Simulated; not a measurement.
# C2H7NOSi: one molecule under many settings, part 2 of 2

Gaussian basis; the settings change from run to run.

## 6. rPW86-PBE/def2-SVPD

This run has density fitting with cc-pVTZ-jkfit.

Input file in.yaml:

```yaml
crystal:
  periodic: [false, false, false]
  atoms:
    - {symbol: N, position_ang: [-1.362491, -0.745771, 1.380079]}
    - {symbol: C, position_ang: [-0.089339, -0.824654, 0.685455]}
    - {symbol: C, position_ang: [0.379118, 0.474069, 0.086390]}
    - {symbol: O, position_ang: [-0.509164, 0.967991, -0.990926]}
    - {symbol: Si, position_ang: [1.010434, 0.674788, -1.599584]}
    - {symbol: H, position_ang: [-2.059959, -0.362517, 0.751951]}
    - {symbol: H, position_ang: [-1.297147, -0.107436, 2.164578]}
    - {symbol: H, position_ang: [-0.179628, -1.580838, -0.100877]}
    - {symbol: H, position_ang: [0.674837, -1.186578, 1.380926]}
    - {symbol: H, position_ang: [0.566887, 1.259865, 0.821732]}
    - {symbol: H, position_ang: [1.148724, -0.477901, -2.516861]}
    - {symbol: H, position_ang: [1.794724, 1.853680, -2.028960]}
basis:
  gaussian: {orbitals: def2-SVPD, fitting: {mean_field: cc-pVTZ-jkfit}}
hamiltonian: {xc: {name: rPW86-PBE}}
output: {forces: true}
```

Run with:

```
$ dft run in.yaml --threads 4 --pin off --events-out ev --progress --plain --max-ram 10444MiB
```

Output, cut to the lines that bear on the results:

```text
Functional definition: rPW86-PBE
  name "rPW86-PBE"
  cite "Murray, Lee & Langreth, J. Chem. Theory Comput. 5, 2754 (2009) doi:10.1021/ct900365q"
  cite "Perdew, Burke & Ernzerhof, Phys. Rev. Lett. 77, 3865 (1996) doi:10.1103/PhysRevLett.77.3865"
  parent pbe
[...]
647 factors; integrals over basis functions are off by at most 1.4e-1 eV
[...]
mean field -13615.44591807 eV, -500.3584086084 hartree, gradient 3.4e-5 eV, S^2 0.000000; 0 other end points of the search recorded, 0 dependent functions left out
[...]
reference -13615.44604109 eV, -500.3584131292 hartree; 24, 24 occupied and 139, 139 virtual orbitals, 647 factors
Total energy: -13615.44604109 eV, -500.3584131292 hartree
Atom 0 at    -1.362491    -0.745771     1.380079 Å, force    -0.148297    -0.337470     0.148818 eV/Å
Atom 1 at    -0.089339    -0.824654     0.685455 Å, force     0.120526    -0.121972    -0.000924 eV/Å
Atom 2 at     0.379118     0.474069     0.086390 Å, force     0.131578    -0.124802     0.487297 eV/Å
Atom 3 at    -0.509164     0.967991    -0.990926 Å, force    -1.746147     0.492414     0.107413 eV/Å
Atom 4 at     1.010434     0.674788    -1.599584 Å, force     1.576694    -0.194144    -0.997627 eV/Å
Atom 5 at    -2.059959    -0.362517     0.751951 Å, force    -0.392463     0.144277    -0.234824 eV/Å
Atom 6 at    -1.297147    -0.107436     2.164578 Å, force    -0.036734     0.260173     0.407361 eV/Å
Atom 7 at    -0.179628    -1.580838    -0.100877 Å, force    -0.017230    -0.285382    -0.285444 eV/Å
Atom 8 at     0.674837    -1.186578     1.380926 Å, force     0.294190    -0.146695     0.267907 eV/Å
Atom 9 at     0.566887     1.259865     0.821732 Å, force     0.105800     0.298546     0.318766 eV/Å
Atom 10 at     1.148724    -0.477901    -2.516861 Å, force     0.000550    -0.187431    -0.147611 eV/Å
Atom 11 at     1.794724     1.853680    -2.028960 Å, force     0.111532     0.202486    -0.071133 eV/Å
Dipole moment:     0.384375     0.120951    -0.042980 e Å
```

Wall time 1.3 s (4 threads of AMD EPYC 9R45, shared host); peak memory 0.27 GiB.

Largest force 1.876 eV/Å, dipole 1.95 D.

## 7. B3LYP/x2c-TZVPPall

This run has unrestricted orbitals, D3(BJ) with three-body dispersion, relativity set to scalar.

Changes to in.yaml since step 6:

```diff
@@ -16,4 +16,5 @@
 basis:
-  gaussian: {orbitals: def2-SVPD, fitting: {mean_field: cc-pVTZ-jkfit}}
-hamiltonian: {xc: {name: rPW86-PBE}}
+  gaussian: {orbitals: x2c-TZVPPall}
+magnetization: {spin_polarized: true, initial_magnetization: 0}
+hamiltonian: {xc: {name: B3LYP}, dispersion: d3bjatm, pseudopotentials: {relativity: scalar}}
 output: {forces: true}
```

Launched as before.

Output, cut to the lines that bear on the results:

```text
Functional definition: B3LYP
  name "B3LYP"
  cite "Stephens, Devlin, Chabalowski & Frisch, J. Phys. Chem. 98, 11623 (1994) doi:10.1021/j100096a001"
  cite "Becke, Phys. Rev. A 38, 3098 (1988) doi:10.1103/PhysRevA.38.3098"
  cite "Lee, Yang & Parr, Phys. Rev. B 37, 785 (1988) doi:10.1103/PhysRevB.37.785"
  cite "Vosko, Wilk & Nusair, Can. J. Phys. 58, 1200 (1980) doi:10.1139/p80-159"
[...]
1381 factors; their error is unknown
[...]
mean field -13624.99087274 eV, -500.7091792227 hartree, gradient 2.1e-5 eV, S^2 0.000000; 0 other end points of the search recorded, 0 dependent functions left out
[...]
reference -13624.99114965 eV, -500.7091893988 hartree; 24, 24 occupied and 240, 240 virtual orbitals, 1381 factors
Total energy: -13625.41192007 eV, -500.7246524266 hartree
Relativity: scalar
Atom 0 at    -1.362491    -0.745771     1.380079 Å, force    -0.224958     0.024284     0.110970 eV/Å
[...]
Atom 2 at     0.379118     0.474069     0.086390 Å, force     0.252429     0.055489     0.292210 eV/Å
Atom 3 at    -0.509164     0.967991    -0.990926 Å, force    -0.296444     0.140973    -0.214472 eV/Å
Atom 4 at     1.010434     0.674788    -1.599584 Å, force     0.190462     0.001538    -0.225111 eV/Å
Atom 5 at    -2.059959    -0.362517     0.751951 Å, force    -0.019966    -0.005988     0.024373 eV/Å
Atom 6 at    -1.297147    -0.107436     2.164578 Å, force    -0.023739    -0.003044     0.010839 eV/Å
Atom 7 at    -0.179628    -1.580838    -0.100877 Å, force     0.002752     0.044673     0.052631 eV/Å
Atom 8 at     0.674837    -1.186578     1.380926 Å, force    -0.044978     0.019941    -0.035551 eV/Å
Atom 9 at     0.566887     1.259865     0.821732 Å, force    -0.022262    -0.072742    -0.040773 eV/Å
Atom 10 at     1.148724    -0.477901    -2.516861 Å, force    -0.003807     0.096741     0.066795 eV/Å
Atom 11 at     1.794724     1.853680    -2.028960 Å, force    -0.055871    -0.096318     0.023466 eV/Å
Dipole moment:     0.398956     0.131045    -0.057374 e Å
```

Run time: 2.5 s. Hardware: 4 threads of AMD EPYC 9R45, shared host; peak memory 0.91 GiB.

Largest force 0.392 eV/Å, dipole 2.04 D, ⟨S²⟩ 0.000.

## 8. wB97X-V/6-31G

This run has charge +1, multiplicity 2, restricted open-shell orbitals.

Changes to in.yaml since step 7:

```diff
@@ -16,5 +16,5 @@
 basis:
-  gaussian: {orbitals: x2c-TZVPPall}
-magnetization: {spin_polarized: true, initial_magnetization: 0}
-hamiltonian: {xc: {name: B3LYP}, dispersion: d3bjatm, pseudopotentials: {relativity: scalar}}
-output: {forces: true}
+  gaussian: {orbitals: 6-31G}
+total_charge: 1
+magnetization: {spin_polarized: false, initial_magnetization: 1}
+hamiltonian: {xc: {name: wB97X-V}}
```

Same command.

Output, cut to the lines that bear on the results:

```text
Functional definition: wB97X-V
  name "wB97X-V"
  cite "Mardirossian & Head-Gordon, Phys. Chem. Chem. Phys. 16, 9904 (2014) doi:10.1039/C3CP54374A"
  cite "Becke, J. Chem. Phys. 107, 8554 (1997) doi:10.1063/1.475007"
  cite "Vydrov & Van Voorhis, J. Chem. Phys. 133, 244103 (2010) doi:10.1063/1.3521275"
[...]
      + integral(e_c_pw_opposite_spin*poly(b97_u_opposite, cos0, cos1)) + vv10(b, c)
825 factors; integrals over basis functions are off by at most 2.1e-4 eV
311 factors; integrals over basis functions are off by at most 4.0e-6 eV
[...]
mean field -13585.69135074 eV, -499.2649484274 hartree, gradient 6.1e-5 eV, S^2 0.750000; 2 other end points of the search recorded, 0 dependent functions left out
reference -13585.69134920 eV, -499.2649483707 hartree; 24, 23 occupied and 39, 40 virtual orbitals, 825 factors
Total energy: -13585.69134920 eV, -499.2649483707 hartree
```

Run time: 2.7 s. Hardware: 4 threads of AMD EPYC 9R45, shared host; peak memory 0.33 GiB.

## 9. BHLYP/cc-pVDZ

Options: D3(BJ) dispersion, relativity set to scalar.

Changes to in.yaml since step 8:

```diff
@@ -16,5 +16,3 @@
 basis:
-  gaussian: {orbitals: 6-31G}
-total_charge: 1
-magnetization: {spin_polarized: false, initial_magnetization: 1}
-hamiltonian: {xc: {name: wB97X-V}}
+  gaussian: {orbitals: cc-pVDZ}
+hamiltonian: {xc: {name: BHLYP}, dispersion: d3bj, pseudopotentials: {relativity: scalar}}
```

Same command.

Output:

```text
Functional definition: BHLYP
  name "BHLYP"
  cite "Becke, J. Chem. Phys. 98, 1372 (1993) doi:10.1063/1.464304"
  cite "Becke, Phys. Rev. A 38, 3098 (1988) doi:10.1103/PhysRevA.38.3098"
  cite "Lee, Yang & Parr, Phys. Rev. B 37, 785 (1988) doi:10.1103/PhysRevB.37.785"
  parameter a = 0.5
  exchange = (1 - a)*b88_x + a*exact_x
  correlation = lyp_c
1009 factors; integrals over basis functions are off by at most 9.9e-4 eV
mean field evaluation 1: about -13609.6458 eV, gradient 5.2e1 eV
mean field evaluation 2: about -13607.3629 eV, gradient 6.3e1 eV
mean field evaluation 4: about -13615.4153 eV, gradient 3.3e0 eV
mean field evaluation 8: about -13616.0400 eV, gradient 4.5e-1 eV
mean field evaluation 16: about -13616.0406 eV, gradient 1.5e-4 eV
mean field -13616.04063728 eV, -500.3802641362 hartree, gradient 4.0e-5 eV, S^2 0.000000; 0 other end points of the search recorded, 0 dependent functions left out
reference -13616.04081784 eV, -500.3802707717 hartree; 24, 24 occupied and 85, 85 virtual orbitals, 1009 factors
Total energy: -13616.36795758 eV, -500.3922929355 hartree
Relativity: scalar
```

Run time: 0.5 s. Hardware: 4 threads of AMD EPYC 9R45, shared host.

## 10. B97/6-31G

Changes to in.yaml since step 9:

```diff
@@ -16,3 +16,3 @@
 basis:
-  gaussian: {orbitals: cc-pVDZ}
-hamiltonian: {xc: {name: BHLYP}, dispersion: d3bj, pseudopotentials: {relativity: scalar}}
+  gaussian: {orbitals: 6-31G}
+hamiltonian: {xc: {name: B97}}
```

The command is unchanged.

Output, cut to the lines that bear on the results:

```text
Functional definition: B97
  name "B97"
  cite "Becke, J. Chem. Phys. 107, 8554 (1997) doi:10.1063/1.475007"
[...]
      + integral(e_c_pw_opposite_spin*poly(b97_u_opposite, cos0, cos1, cos2))
825 factors; integrals over basis functions are off by at most 2.1e-4 eV
[...]
mean field -13594.91083786 eV, -499.6037583299 hartree, gradient 3.3e-5 eV, S^2 0.000000; 0 other end points of the search recorded, 0 dependent functions left out
reference -13594.91085913 eV, -499.6037591114 hartree; 24, 24 occupied and 39, 39 virtual orbitals, 825 factors
Total energy: -13594.91085913 eV, -499.6037591114 hartree
```

Run time: 0.7 s. Hardware: 4 threads of AMD EPYC 9R45, shared host.

## 11. The runs in one table

```tsv
level	charge	multiplicity	geometry	functions	energy (eV)	time
SVWN5/def2-SVP	0	1	relaxed	109	-13516.529	0.25 s
PBE-QIDH/def2-mTZVPP	0	1	relaxed	148	-13589.964	0.95 s
r2SCAN50/x2c-TZVPPall	0	1	shaken, point charge	264	-13614.175	9.5 s
PBE0/def2-SVPD	1	2	relaxed, point charge	163	-13574.891	1.1 s
rPW86-PBE/def2-SVPD	0	1	relaxed	163	-13615.446	1.3 s
B3LYP/x2c-TZVPPall	0	1	relaxed	264	-13625.412	2.5 s
wB97X-V/6-31G	1	2	relaxed	63	-13585.691	2.7 s
BHLYP/cc-pVDZ	0	1	relaxed	109	-13616.368	0.5 s
B97/6-31G	0	1	relaxed	63	-13594.911	0.7 s
```

## 12. Results

The summary covers parts 1 to 2.

```
                                         quantity                         value
                                             runs                             9
                                         quickest        SVWN5/def2-SVP, 0.25 s
                                          slowest  r2SCAN50/x2c-TZVPPall, 9.5 s
spread of total energies, same state and geometry                      108.9 eV
                  dipole, same state and geometry                1.63 to 2.04 D
```

Run time spans a factor of 38, from SVWN5/def2-SVP to r2SCAN50/x2c-TZVPPall. The jobs differ in tasks and options as well as level. Total energies at one charge and spin differ by 109 eV between levels, so only differences within one level mean anything. Some of these runs are scalar-relativistic and others not, which shifts the totals of all-electron atoms past neon by several eV an atom and more; core potentials, where a basis has them, take the core out of the total altogether. At the PBE0-D4/def2-TZVP geometry and in the same state, the sound runs without point charges leave forces up to 1.88 eV/Å (rPW86-PBE/def2-SVPD). At that geometry and state the dipole changes by 25 % between the lowest and highest value.
